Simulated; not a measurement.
# SiO2: a frozen normal mode, part 2 of 2

This session takes SiO2 and sets out to trace the energy along mode 13.

DFT PBE, scalar-relativistic, plane waves, PAW. The steps go on from the part before.

### 8 Point x = 0.175 Å

The input, input.yaml:

```yaml
crystal:
  lattice:
    - [4.2361165343, 0.0, 0.0]
    - [0.0, 4.2361165343, 0.0]
    - [0.0, 0.0, 2.6904781063]
  atoms:
    - { symbol: Si, position: [0.5, 0.5, 0.5650442015] }
    - { symbol: Si, position: [0.0, 0.0, 0.0650442015] }
    - { symbol: O, position: [0.6930152167, 0.6930152167, -0.0570900181] }
    - { symbol: O, position: [0.1930152167, 0.8069847833, 0.4429099819] }
    - { symbol: O, position: [0.3069847833, 0.3069847833, -0.0570900181] }
    - { symbol: O, position: [0.8069847833, 0.1930152167, 0.4429099819] }
basis:
  ecutwfc: 420
kpoints:
  mp_grid: { grid: [6, 6, 8] }
hamiltonian:
  xc: pbe
scf:
  occupations: { method: gaussian, width: 0.05 }
output:
  forces: true
  stress: true
  eigenvalues: true
  write_density: true
  write_potential: true
  elf: true
  volumetric_format: npy
```

On the command line:

```console
$ dft run input.yaml --threads 2 --pin off --max-ram 5120MiB --backend cpu --events-out ev --progress --plain --runs-dir out
```

Standard output, shortened:

```text
Warning: RAYON_NUM_THREADS=2 ignored (pool sized by the plan → 2); use --threads N
[...]
Pseudopotentials: kind: paw
Pseudopotential: Si, paw, valence charge 4, recommended cutoff 420 eV (normal), Si.paw
Pseudopotential: O, paw, valence charge 6, recommended cutoff 420 eV (normal), O.paw
Functional definition: PBE
[...]
Crystal: 6 atoms, lattice volume = 48.280 Å³
Basis set: ecut = 420 eV, 961 PW (Γ), exchange–correlation on 60×60×36 points (8 copies of the dense FFT grid, shifted against one another)
Bands: 22, of which v1, the nominal top of the filled ones, is band 16 counted from 1 (15 counted from 0)
Symmetry: 8 space group operations
Space group: P42nm (ITA 102), of the structure as read, at distance tolerance 3.6e-5 Å
k-points: 50 of 288 (time reversal used)
[...]
SCF iter   1: F=—  HF=-3544.511739 eV  |F-HF|=—  |Δ(HF+E_count)|=         —  Δρ=4.11e-3  dr2=3.36e-3  ethr=1.77e-3  ⟨swp⟩=6.0  Hψ=6144  notcnv=0
[...]
SCF iter   6: F=-3544.513327 eV  HF=-3544.513327 eV  |F-HF|=1.48e-8  |Δ(HF+E_count)|=   9.90e-7  Δρ=1.07e-5  dr2=1.90e-8  ethr=3.13e-10  ⟨swp⟩=11.0  Hψ=8624  notcnv=0
[...]
SCF converged after 6 iterations
Free energy (F): -3544.513327 eV
[...]
E sigma→0 (E₀):  -3544.513327 eV
Fermi energy:    11.992503 eV
[...]
--- Forces (eV/Å), atoms counted from 1 ---
  atom   1  Si     0.00000000    -0.00000000    -8.12290176
  atom   2  Si     0.00000000     0.00000000    -8.12290176
  atom   3  O      2.54866242     2.54866242     4.06147880
  atom   4  O      2.54866242    -2.54866242     4.06147880
  atom   5  O     -2.54866242    -2.54866242     4.06147880
  atom   6  O     -2.54866242     2.54866242     4.06147880
[...]
--- Stress (GPa, compression-positive) ---
       24.701091       0.000000      -0.000000
        0.000000      24.701091       0.000000
       -0.000000       0.000000      35.306879
  P = ⅓ Tr σ = 28.2364 GPa (282.364 kbar)
--- Band table (eV; the first three rows and the last of 50) ---
[... band rows left out ...]
[...]
```

It took 1.1 s on 2 threads of AMD EPYC 9R45 (Zen 5), shared host; peak memory 0.42 GiB.

Density in a lattice plane of the grid's cell (edges 4.24 and 4.24 Å, at 0.443 of the third edge), which holds O.

Ten even steps from ' ' (0.05 e/Å³) to '@' (7.20 e/Å³):
```
    ..::::::::..                                
  ..::==++**==--..                              
  ::==##%%@@##++::..                            
  ::==%%@@@@%%++::..                            
  ..--**%%%%**==::..                            
  ..::--======::..                              
      ....::......                              
                                                
                                                
                                                
                                                
                                                
                                ......::....    
                                ..::======--::..
                              ..::==**%%%%**--..
                              ..::++%%@@@@%%==::
                              ..::++##@@%%##==::
                                ..--==**++==::..
                                  ..::::::::..  
        ..                              ..      
```
Columns run along the first of these edges and rows up along the second, over one cell in 24 and 20 even steps from the bottom left corner. Atoms in the plane (fractional): O at (0.19, 0.81), O at (0.81, 0.19).

ELF in the same plane.

Ten even steps from '0' (0.02) to '9' (0.84):
```
257899998630000013444321
588888999852000000011112
798755799862000000000014
899644689963100000000025
899866799963111100000014
799999999863212111000003
479999999863112221100001
146777777631112221100000
012333443210011121100000
000001111100100111110000
000000112111001234433321
100000112221113677777764
410000112221136899999997
730000011121236899999999
841000000111136999766899
851000000000136998644699
741000000000026899755789
521111000000025899988888
212344431000003689999875
124688875310001357888642
```
Columns run along the first of these edges and rows up along the second, over one cell in 24 and 20 even steps from the bottom left corner. Atoms in the plane (fractional): O at (0.19, 0.81), O at (0.81, 0.19).

Both are smooth fields of the valence electrons: close to the nuclei they are not physical.

Outside the cores ELF peaks at 0.86 on the O–Si line, 0.7 Å from O; 0.84 in the shell around O, 0.6 Å from O.

### 9 x = 0.125 Å

The input, input.yaml:

```yaml
crystal:
  lattice:
    - [4.2361165343, 0.0, 0.0]
    - [0.0, 4.2361165343, 0.0]
    - [0.0, 0.0, 2.6904781063]
  atoms:
    - { symbol: Si, position: [0.5, 0.5, 0.5464601439] }
    - { symbol: Si, position: [0.0, 0.0, 0.0464601439] }
    - { symbol: O, position: [0.6930152167, 0.6930152167, -0.0407785843] }
    - { symbol: O, position: [0.1930152167, 0.8069847833, 0.4592214157] }
    - { symbol: O, position: [0.3069847833, 0.3069847833, -0.0407785843] }
    - { symbol: O, position: [0.8069847833, 0.1930152167, 0.4592214157] }
basis:
  ecutwfc: 420
kpoints:
  mp_grid: { grid: [6, 6, 8] }
hamiltonian:
  xc: pbe
scf:
  occupations: { method: gaussian, width: 0.05 }
output:
  forces: true
  stress: true
  eigenvalues: true
```

On the command line:

```console
$ dft run input.yaml --threads 2 --pin off --max-ram 5120MiB --backend cpu --events-out ev --progress --plain --runs-dir out
```

Standard output, shortened:

```text
Warning: RAYON_NUM_THREADS=2 ignored (pool sized by the plan → 2); use --threads N
[...]
[... 4 set-up lines as earlier in the session ...]
[...]
Crystal: 6 atoms, lattice volume = 48.280 Å³
Basis set: ecut = 420 eV, 961 PW (Γ), exchange–correlation on 60×60×36 points (8 copies of the dense FFT grid, shifted against one another)
Bands: 22, of which v1, the nominal top of the filled ones, is band 16 counted from 1 (15 counted from 0)
[... 2 set-up lines as earlier in the session ...]
k-points: 50 of 288 (time reversal used)
[...]
SCF converged after 6 iterations
Free energy (F): -3545.781628 eV
[...]
E sigma→0 (E₀):  -3545.781628 eV
Fermi energy:    12.226253 eV
[...]
--- Forces (eV/Å), atoms counted from 1 ---
  atom   1  Si     0.00000000    -0.00000000    -5.45411668
  atom   2  Si     0.00000000     0.00000000    -5.45411668
  atom   3  O      1.24894842     1.24894842     2.72704120
  atom   4  O      1.24894842    -1.24894842     2.72704120
  atom   5  O     -1.24894842    -1.24894842     2.72704120
  atom   6  O     -1.24894842     1.24894842     2.72704120
[...]
--- Stress (GPa, compression-positive) ---
       11.937680       0.000000      -0.000000
        0.000000      11.937680       0.000000
       -0.000000       0.000000      18.644554
  P = ⅓ Tr σ = 14.1733 GPa (141.733 kbar)
--- Band table (eV; the first three rows and the last of 50) ---
  k-point 0: bands = ["-12.3093", "-8.9117", "-8.9117", "-8.8136", "-0.5518", "3.4736", "3.4736", "3.9802", "4.7750", "4.9489", "7.1260", "7.1260", "7.6319", "9.0266", "9.0266", "9.8410", "14.6115", "15.9319", "18.2398", "18.2398", "20.8793"]
[...]
```

Wall time 0.77 s (2 threads of AMD EPYC 9R45 (Zen 5), shared host); peak memory 0.41 GiB.

### 10 At x = 0.075 Å

The input, input.yaml:

```yaml
crystal:
  lattice:
    - [4.2361165343, 0.0, 0.0]
    - [0.0, 4.2361165343, 0.0]
    - [0.0, 0.0, 2.6904781063]
  atoms:
    - { symbol: Si, position: [0.5, 0.5, 0.5278760863] }
    - { symbol: Si, position: [0.0, 0.0, 0.0278760863] }
    - { symbol: O, position: [0.6930152167, 0.6930152167, -0.0244671506] }
    - { symbol: O, position: [0.1930152167, 0.8069847833, 0.4755328494] }
    - { symbol: O, position: [0.3069847833, 0.3069847833, -0.0244671506] }
    - { symbol: O, position: [0.8069847833, 0.1930152167, 0.4755328494] }
basis:
  ecutwfc: 420
kpoints:
  mp_grid: { grid: [6, 6, 8] }
hamiltonian:
  xc: pbe
scf:
  occupations: { method: gaussian, width: 0.05 }
output:
  forces: true
  stress: true
  eigenvalues: true
```

On the command line:

```console
$ dft run input.yaml --threads 2 --pin off --max-ram 5120MiB --backend cpu --events-out ev --progress --plain --runs-dir out
```

Standard output, shortened:

```text
[...]
SCF converged after 6 iterations
Free energy (F): -3546.583366 eV
[...]
E sigma→0 (E₀):  -3546.583366 eV
Fermi energy:    12.405260 eV
[...]
--- Forces (eV/Å), atoms counted from 1 ---
  atom   1  Si     0.00000000    -0.00000000    -3.13230483
  atom   2  Si     0.00000000     0.00000000    -3.13230483
  atom   3  O      0.43716607     0.43716607     1.56614520
  atom   4  O      0.43716607    -0.43716607     1.56614520
  atom   5  O     -0.43716607    -0.43716607     1.56614520
  atom   6  O     -0.43716607     0.43716607     1.56614520
[...]
--- Stress (GPa, compression-positive) ---
        4.139059       0.000000      -0.000000
        0.000000       4.139059       0.000000
       -0.000000       0.000000       6.849877
  P = ⅓ Tr σ = 5.0427 GPa (50.427 kbar)
--- Band table (eV; the first three rows and the last of 50) ---
  k-point 0: bands = ["-12.2374", "-8.8037", "-8.8037", "-8.6665", "-0.5837", "3.6605", "3.6605", "4.0413", "4.8611", "4.9372", "7.0469", "7.0469", "7.5642", "9.1025", "9.1025", "9.9411", "14.8694", "16.3467", "18.2845", "18.2845", "20.9618"]
[...]
```

Run time: 0.78 s. Hardware: 2 threads of AMD EPYC 9R45 (Zen 5), shared host; peak memory 0.41 GiB.

### 11 x = 0.025 Å

The input, input.yaml:

```yaml
crystal:
  lattice:
    - [4.2361165343, 0.0, 0.0]
    - [0.0, 4.2361165343, 0.0]
    - [0.0, 0.0, 2.6904781063]
  atoms:
    - { symbol: Si, position: [0.5, 0.5, 0.5092920288] }
    - { symbol: Si, position: [0.0, 0.0, 0.0092920288] }
    - { symbol: O, position: [0.6930152167, 0.6930152167, -0.0081557169] }
    - { symbol: O, position: [0.1930152167, 0.8069847833, 0.4918442831] }
    - { symbol: O, position: [0.3069847833, 0.3069847833, -0.0081557169] }
    - { symbol: O, position: [0.8069847833, 0.1930152167, 0.4918442831] }
basis:
  ecutwfc: 420
kpoints:
  mp_grid: { grid: [6, 6, 8] }
hamiltonian:
  xc: pbe
scf:
  occupations: { method: gaussian, width: 0.05 }
output:
  forces: true
  stress: true
  eigenvalues: true
```

On the command line:

```console
$ dft run input.yaml --threads 2 --pin off --max-ram 5120MiB --backend cpu --events-out ev --progress --plain --runs-dir out
```

Standard output, shortened:

```text
[...]
SCF converged after 6 iterations
Free energy (F): -3546.971119 eV
[...]
E sigma→0 (E₀):  -3546.971119 eV
Fermi energy:    12.504063 eV
[...]
--- Forces (eV/Å), atoms counted from 1 ---
  atom   1  Si     0.00000000    -0.00000000    -1.02097204
  atom   2  Si     0.00000000     0.00000000    -1.02097204
  atom   3  O      0.04798038     0.04798038     0.51048358
  atom   4  O      0.04798038    -0.04798038     0.51048358
  atom   5  O     -0.04798038    -0.04798038     0.51048358
  atom   6  O     -0.04798038     0.04798038     0.51048358
[...]
--- Stress (GPa, compression-positive) ---
        0.454468       0.000000      -0.000000
        0.000000       0.454468       0.000000
       -0.000000       0.000000       0.765740
  P = ⅓ Tr σ = 0.5582 GPa (5.582 kbar)
--- Band table (eV; the first three rows and the last of 50) ---
  k-point 0: bands = ["-12.1998", "-8.7483", "-8.7483", "-8.5889", "-0.5981", "3.7681", "3.7681", "4.0723", "4.8094", "5.0379", "6.9938", "6.9938", "7.5113", "9.1425", "9.1425", "9.9908", "15.0174", "16.5913", "18.3125", "18.3125", "21.0722"]
[...]
```

Wall time 0.78 s (2 threads of AMD EPYC 9R45 (Zen 5), shared host); peak memory 0.41 GiB.

### 12 Results of the scan

The scan, with free energies counted from the undisturbed cell:

```tsv
x (Å)	ΔE (meV/cell)	force along the mode (eV/Å)	pressure (GPa)	gap on the mesh (eV)
-0.200	3337.7	36.132	37.2	4.54
-0.100	782.1	15.991	9.0	4.85
0.000	0.0	0.000	0.0	5.04
0.025	47.9	-3.834	0.6	5.03
0.050	192.3	-7.733	2.2	4.99
0.075	435.6	-11.763	5.0	4.93
0.125	1237.4	-20.482	14.2	4.77
0.150	1808.9	-25.302	20.6	4.69
0.175	2505.7	-30.505	28.2	4.61
```

Not run, since symmetry makes them alike: 0.200 repeats -0.200, -0.150 repeats 0.150, 0.100 repeats -0.100, -0.050 repeats 0.050. Energy, pressure and gap are the same there.

### 13 Results

This closing draws on all 2 parts.

| quantity | value |
| --- | --- |
| harmonic wavenumber of the mode | 628 cm⁻¹ |
| the same from the force at an amplitude of 0.025 Å | 629 cm⁻¹ |

**Reading.** The force at the smallest amplitude gives 629 cm⁻¹ against 628 cm⁻¹ from the phonon run, so the curve is close to a parabola there. The undisturbed cell stays the lowest of the sampled points. The gap on the mesh stays between 4.54 and 5.04 eV.
